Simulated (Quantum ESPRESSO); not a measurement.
# MnCo (Pm-3m) in Quantum ESPRESSO: reference runs

How does MnCo come out in PBEsol? The cell is run as given and disturbed.

Program: Quantum ESPRESSO 7.5. These are calculated values, not measurements. Logs are shortened: lines on timing, memory, paths and dates and some standing lists are left out, and cuts for length are marked.

**1. The structure**

The structure is cubic, space group Pm-3m (No. 221). Conventional cell: a = 2.854 Å, b = 2.854 Å, c = 2.854 Å, α = 90.00°, β = 90.00°, γ = 90.00°. Co (site symmetry m-3m) is surrounded by 8 Mn at 2.47 Å. Mn (site symmetry m-3m) is surrounded by 8 Co at 2.47 Å.

The cell comes from a database or a generator and needn't be the stable form of this composition.

**2. Single point, PBEsol, collinear spin, ferromagnetic start**

Input file pw.in:

```
&CONTROL
  calculation = 'scf'
  prefix = 'pwscf'
  outdir = './tmp'
  pseudo_dir = './pseudo'
  tprnfor = .true.
  tstress = .true.
  disk_io = 'low'
/
&SYSTEM
  ibrav = 0
  nat = 2
  ntyp = 2
  ecutwfc = 56
  ecutrho = 448
  nbnd = 27
  occupations = 'smearing'
  smearing = 'fd'
  degauss = 0.00367493
  nspin = 2
  starting_magnetization(1) = 0.1176
  starting_magnetization(2) = 0.2667
/
&ELECTRONS
  conv_thr = 4d-10
  electron_maxstep = 120
  mixing_beta = 0.3
/
ATOMIC_SPECIES
Co    58.9332 co_pbesol_v1.2.uspp.F.UPF
Mn    54.9380 mn_pbesol_v1.5.uspp.F.UPF
CELL_PARAMETERS angstrom
   2.8536000000    0.0000000000    0.0000000000
   0.0000000000    2.8536000000    0.0000000000
   0.0000000000    0.0000000000    2.8536000000
ATOMIC_POSITIONS crystal
Co     0.5000000000    0.5000000000    0.5000000000
Mn     0.0000000000    0.0000000000    0.0000000000
K_POINTS automatic
9 9 9 0 0 0
```

Input file pp_density.in:

```
&INPUTPP
  prefix = 'pwscf'
  outdir = './tmp'
  filplot = 'density.dat'
  plot_num = 0
/
&PLOT
  nfile = 1
  filepp(1) = 'density.dat'
  iflag = 3
  output_format = 6
  fileout = 'density.cube'
/
```

Input file pp_potential.in:

```
&INPUTPP
  prefix = 'pwscf'
  outdir = './tmp'
  filplot = 'potential.dat'
  plot_num = 11
/
&PLOT
  nfile = 1
  filepp(1) = 'potential.dat'
  iflag = 3
  output_format = 6
  fileout = 'potential.cube'
/
```

Input file pp_spin.in:

```
&INPUTPP
  prefix = 'pwscf'
  outdir = './tmp'
  filplot = 'spin.dat'
  plot_num = 6
/
&PLOT
  nfile = 1
  filepp(1) = 'spin.dat'
  iflag = 3
  output_format = 6
  fileout = 'spin.cube'
/
```

Potentials or basis: GBRV 1.5 PBEsol.

On the command line:

```console
$ OMP_NUM_THREADS=1 mpirun -n 2 pw.x -nk 2 -in pw.in > pw.out
$ OMP_NUM_THREADS=1 mpirun -n 1 pp.x -in pp_density.in > pp_density.out
$ OMP_NUM_THREADS=1 mpirun -n 1 pp.x -in pp_potential.in > pp_potential.out
$ OMP_NUM_THREADS=1 mpirun -n 1 pp.x -in pp_spin.in > pp_spin.out
```

pw.out:

```text
This program is part of the open-source Quantum ESPRESSO suite
     for quantum simulation of materials; please cite
[... 6 lines left out ...]
     using ibrav=0 with symmetry is DISCOURAGED, use correct ibrav instead

     K-points division:     npool     =       2
     Subspace diagonalization in iterative solution of the eigenvalue problem:
     a serial algorithm will be used

     G-vector sticks info
     --------------------
     sticks:   dense  smooth     PW     G-vecs:    dense   smooth      PW
     Sum        1041     517    161                25173     8829    1551

     Using Slab Decomposition

     bravais-lattice index     =            0
     lattice parameter (alat)  =       5.3925  a.u.
     unit-cell volume          =     156.8108 (a.u.)^3
     number of atoms/cell      =            2
     number of atomic types    =            2
     number of electrons       =        32.00
     number of Kohn-Sham states=           27
     kinetic-energy cutoff     =      56.0000  Ry
     charge density cutoff     =     448.0000  Ry
     scf convergence threshold =      4.0E-10
     mixing beta               =       0.3000
     number of iterations used =            8  plain     mixing
     Exchange-correlation= SLA  PW   PSX  PSC
                           (   1   4  10   8   0   0   0)

     celldm(1)=   5.392522  celldm(2)=   0.000000  celldm(3)=   0.000000
     celldm(4)=   0.000000  celldm(5)=   0.000000  celldm(6)=   0.000000

     crystal axes: (cart. coord. in units of alat)
               a(1) = (   1.000000   0.000000   0.000000 )
               a(2) = (   0.000000   1.000000   0.000000 )
               a(3) = (   0.000000   0.000000   1.000000 )

     reciprocal axes: (cart. coord. in units 2 pi/alat)
               b(1) = (  1.000000  0.000000  0.000000 )
               b(2) = (  0.000000  1.000000  0.000000 )
               b(3) = (  0.000000  0.000000  1.000000 )

     PseudoPot. # 1 for Co read from file:
     co_pbesol_v1.2.uspp.F.UPF
     Pseudo is Ultrasoft + core correction, Zval = 17.0
     Generated by new atomic code, or converted to UPF format
     Using radial grid of  863 points,  6 beta functions with:
                l(1) =   0
                l(2) =   0
                l(3) =   1
                l(4) =   1
                l(5) =   2
                l(6) =   2
     Q(r) pseudized with  8 coefficients,  rinner =    1.200   1.200   1.200
                                                       1.200   1.200

     PseudoPot. # 2 for Mn read from file:
     mn_pbesol_v1.5.uspp.F.UPF
     Pseudo is Ultrasoft + core correction, Zval = 15.0
     Generated by new atomic code, or converted to UPF format
     Using radial grid of  859 points,  6 beta functions with:
                l(1) =   0
                l(2) =   0
                l(3) =   1
                l(4) =   1
                l(5) =   2
                l(6) =   2
     Q(r) pseudized with  8 coefficients,  rinner =    0.950   0.950   0.950
                                                       0.950   0.950

     atomic species   valence    mass     pseudopotential
     Co               17.00    58.93320     Co( 1.00)
     Mn               15.00    54.93800     Mn( 1.00)

     Starting magnetic structure
     atomic species   magnetization
     Co              0.118
     Mn              0.267

     48 Sym. Ops., with inversion, found

   Cartesian axes

     site n.     atom                  positions (alat units)
         1        Co     tau(   1) = (   0.5000000   0.5000000   0.5000000  )
         2        Mn     tau(   2) = (   0.0000000   0.0000000   0.0000000  )

     number of k points=    35  Fermi-Dirac smearing, width (Ry)=  0.0037
                       cart. coord. in units 2pi/alat
        k(    1) = (   0.0000000   0.0000000   0.0000000), wk =   0.0013717
        k(    2) = (   0.0000000   0.0000000   0.1111111), wk =   0.0082305
        k(    3) = (   0.0000000   0.0000000   0.2222222), wk =   0.0082305
        k(    4) = (   0.0000000   0.0000000   0.3333333), wk =   0.0082305
        k(    5) = (   0.0000000   0.0000000   0.4444444), wk =   0.0082305
        k(    6) = (   0.0000000   0.1111111   0.1111111), wk =   0.0164609
[... 27 lines left out ...]
        k(   34) = (   0.3333333   0.4444444   0.4444444), wk =   0.0329218
        k(   35) = (   0.4444444   0.4444444   0.4444444), wk =   0.0109739

     Dense  grid:    25173 G-vectors     FFT dimensions: (  40,  40,  40)

     Smooth grid:     8829 G-vectors     FFT dimensions: (  25,  25,  25)

     Check: negative core charge=   -0.000043
     Generating pointlists ...
     new r_m :   0.3572 (alat units)  1.9264 (a.u.) for type    1
     new r_m :   0.3572 (alat units)  1.9264 (a.u.) for type    2

     Initial potential from superposition of free atoms

     starting charge      30.4999, renormalised to      32.0000
     Starting wfcs are   26 randomized atomic wfcs +    1 random wfcs

     Self-consistent Calculation

     iteration #  1     ecut=    56.00 Ry     beta= 0.30
     Davidson diagonalization with overlap
     ethr =  1.00E-02,  avg # of iterations =  4.6

     total energy              =    -505.91373829 Ry
     estimated scf accuracy    <      11.54546723 Ry
[... 164 lines left out ...]
     iteration # 18     ecut=    56.00 Ry     beta= 0.30
     Davidson diagonalization with overlap
     ethr =  3.25E-12,  avg # of iterations =  1.7

     Magnetic moment per site  (integrated on atomic sphere of radius R)
     atom   1 (R=0.357)  charge= 15.5839  magn=  1.3024
     atom   2 (R=0.357)  charge= 13.2414  magn=  2.7062

     End of self-consistent calculation

 ------ SPIN UP ------------

          k = 0.0000 0.0000 0.0000 (  1141 PWs)   bands (ev):

   -77.8845 -62.5643 -41.2573 -41.2573 -41.2573 -31.3674 -31.3674 -31.3674
     8.9941  12.8379  12.8379  15.3326  15.3326  15.3326  16.6242  16.6242
    17.7971  17.7971  17.7971  27.0254  27.0254  27.0254  32.9167  32.9167
    37.6318  41.4379  41.4379
[... 234 lines left out ...]
   -77.8763 -62.5397 -41.2866 -41.2864 -41.2864 -31.4456 -31.4456 -31.4452
    14.0716  14.2399  14.2399  14.5130  14.5130  14.5496  16.4839  16.4839
    17.2584  17.2584  23.5434  24.9997  24.9997  26.5281  27.1653  27.1653
    28.3235  29.9457  51.7043

 ------ SPIN DOWN ----------

          k = 0.0000 0.0000 0.0000 (  1141 PWs)   bands (ev):

   -76.1123 -59.3847 -39.5597 -39.5597 -39.5597 -28.2664 -28.2664 -28.2664
     9.3422  14.4419  14.4419  16.8465  16.8465  16.8465  19.0933  19.0933
    20.1446  20.1446  20.1446  27.4554  27.4554  27.4554  34.0555  34.0555
    38.6918  41.5254  41.5254
[... 234 lines left out ...]
   -76.1034 -59.3571 -39.5920 -39.5918 -39.5918 -28.3556 -28.3556 -28.3552
    15.2849  15.3988  15.3988  15.8940  16.0055  16.0055  18.3853  18.3853
    20.3187  20.3187  24.7604  26.0892  26.0892  27.1975  28.1888  28.1888
    29.1129  31.0404  51.9818

     the Fermi energy is    17.5485 ev

!    total energy              =    -509.34473965 Ry
     estimated scf accuracy    <          3.9E-10 Ry
     smearing contrib. (-TS)   =      -0.00118275 Ry
     internal energy E=F+TS    =    -509.34355690 Ry

     The total energy is F=E-TS. E is the sum of the following terms:
     one-electron contribution =    -246.24730956 Ry
     hartree contribution      =     141.84743085 Ry
     xc contribution           =     -58.65708230 Ry
     ewald contribution        =    -346.28659590 Ry

     total magnetization       =     4.04 Bohr mag/cell
     absolute magnetization    =     4.16 Bohr mag/cell

     convergence has been achieved in  18 iterations

     Forces acting on atoms (cartesian axes, Ry/au):

     atom    1 type  1   force =     0.00000000    0.00000000    0.00000000
     atom    2 type  2   force =     0.00000000    0.00000000    0.00000000

     Total force =     0.000000     Total SCF correction =     0.000000

     Computing stress (Cartesian axis) and pressure

          total   stress  (Ry/bohr**3)                   (kbar)     P=      -98.27
  -0.00066802   0.00000000   0.00000000          -98.27        0.00        0.00
   0.00000000  -0.00066802   0.00000000            0.00      -98.27        0.00
   0.00000000   0.00000000  -0.00066802            0.00        0.00      -98.27

=------------------------------------------------------------------------------=
   JOB DONE.
=------------------------------------------------------------------------------=
```

It took 24 s on 2 MPI ranks of Arm Neoverse V2, shared host; peak memory 0.22 GiB.

Results:

* Free energy: -6929.9882 eV
* Pressure: -9.8 GPa
* Band gap on the k mesh: none (metal or under the smearing width)
* Net moment: 4.04 μB per cell
* Absolute moment: 4.16 μB per cell
* Site moments: Co +1.30; Mn +2.71 μB
* Valence electrons inside the program's atomic spheres: Co 15.58; Mn 13.24

**3. Single point, PBEsol, collinear spin, ferromagnetic start (atoms moved at random, drawn with an rms of 0.05 Å)**

Edit pw.in of step 2 so:

```diff
@@ -7,3 +7,3 @@
   tstress = .true.
-  disk_io = 'low'
+  disk_io = 'nowf'
 /
@@ -36,4 +36,4 @@
 ATOMIC_POSITIONS crystal
-Co     0.5000000000    0.5000000000    0.5000000000
-Mn     0.0000000000    0.0000000000    0.0000000000
+Co     0.4991300000    0.5043720000    0.4900630000
+Mn    -0.0091710000    0.0042400000   -0.0032530000
 K_POINTS automatic
```

Potentials or basis: GBRV 1.5 PBEsol.

On the command line:

```console
$ OMP_NUM_THREADS=1 mpirun -n 2 pw.x -nk 2 -in pw.in > pw.out
```

pw.out:

```text
This program is part of the open-source Quantum ESPRESSO suite
     for quantum simulation of materials; please cite
         "P. Giannozzi et al., J. Phys.:Condens. Matter 21 395502 (2009);
         "P. Giannozzi et al., J. Phys.:Condens. Matter 29 465901 (2017);
         "P. Giannozzi et al., J. Chem. Phys. 152 154105 (2020);
     in publications or presentations arising from this work. More details at

     K-points division:     npool     =       2
     Subspace diagonalization in iterative solution of the eigenvalue problem:
     a serial algorithm will be used

     G-vector sticks info
     --------------------
     sticks:   dense  smooth     PW     G-vecs:    dense   smooth      PW
     Sum        1041     517    161                25173     8829    1551

     Using Slab Decomposition

     bravais-lattice index     =            0
     lattice parameter (alat)  =       5.3925  a.u.
     unit-cell volume          =     156.8108 (a.u.)^3
     number of atoms/cell      =            2
     number of atomic types    =            2
[... 233 lines left out ...]
     atom   1 (R=0.354)  charge= 15.5240  magn=  1.3021
     atom   2 (R=0.354)  charge= 13.1843  magn=  2.6985

     End of self-consistent calculation

     Number of k-points >= 100: set verbosity='high' to print the bands.

     the Fermi energy is    17.5494 ev

!    total energy              =    -509.34451954 Ry
     estimated scf accuracy    <          3.4E-10 Ry
     smearing contrib. (-TS)   =      -0.00118275 Ry
     internal energy E=F+TS    =    -509.34333679 Ry

     The total energy is F=E-TS. E is the sum of the following terms:
     one-electron contribution =    -246.29108232 Ry
     hartree contribution      =     141.86929982 Ry
     xc contribution           =     -58.65746152 Ry
     ewald contribution        =    -346.26409276 Ry

     total magnetization       =     4.04 Bohr mag/cell
     absolute magnetization    =     4.16 Bohr mag/cell

     convergence has been achieved in  15 iterations

     Forces acting on atoms (cartesian axes, Ry/au):

     atom    1 type  1   force =    -0.00598051   -0.00009932    0.00482405
     atom    2 type  2   force =     0.00598051    0.00009932   -0.00482405

     Total force =     0.010867     Total SCF correction =     0.000010

     Computing stress (Cartesian axis) and pressure

          total   stress  (Ry/bohr**3)                   (kbar)     P=      -97.56
  -0.00066428   0.00000005  -0.00000273          -97.72        0.01       -0.40
   0.00000005  -0.00066192  -0.00000004            0.01      -97.37       -0.01
  -0.00000273  -0.00000004  -0.00066346           -0.40       -0.01      -97.60

=------------------------------------------------------------------------------=
   JOB DONE.
=------------------------------------------------------------------------------=
```

Run time: 2.2 min. Hardware: 2 MPI ranks of Arm Neoverse V2, shared host; peak memory 0.52 GiB.

Results:

* Free energy: -6929.9852 eV
* Pressure: -9.8 GPa
* Largest force: 0.198 eV/Å
* Band gap on the k mesh: none (metal or under the smearing width)
* Net moment: 4.04 μB per cell
* Absolute moment: 4.16 μB per cell
* Site moments: Co +1.30; Mn +2.70 μB
* Valence electrons inside the program's atomic spheres: Co 15.52; Mn 13.18

Forces in eV/Å, atoms in the order of the input:
```
Co  -0.154 -0.003  0.124
Mn   0.154  0.003 -0.124
```
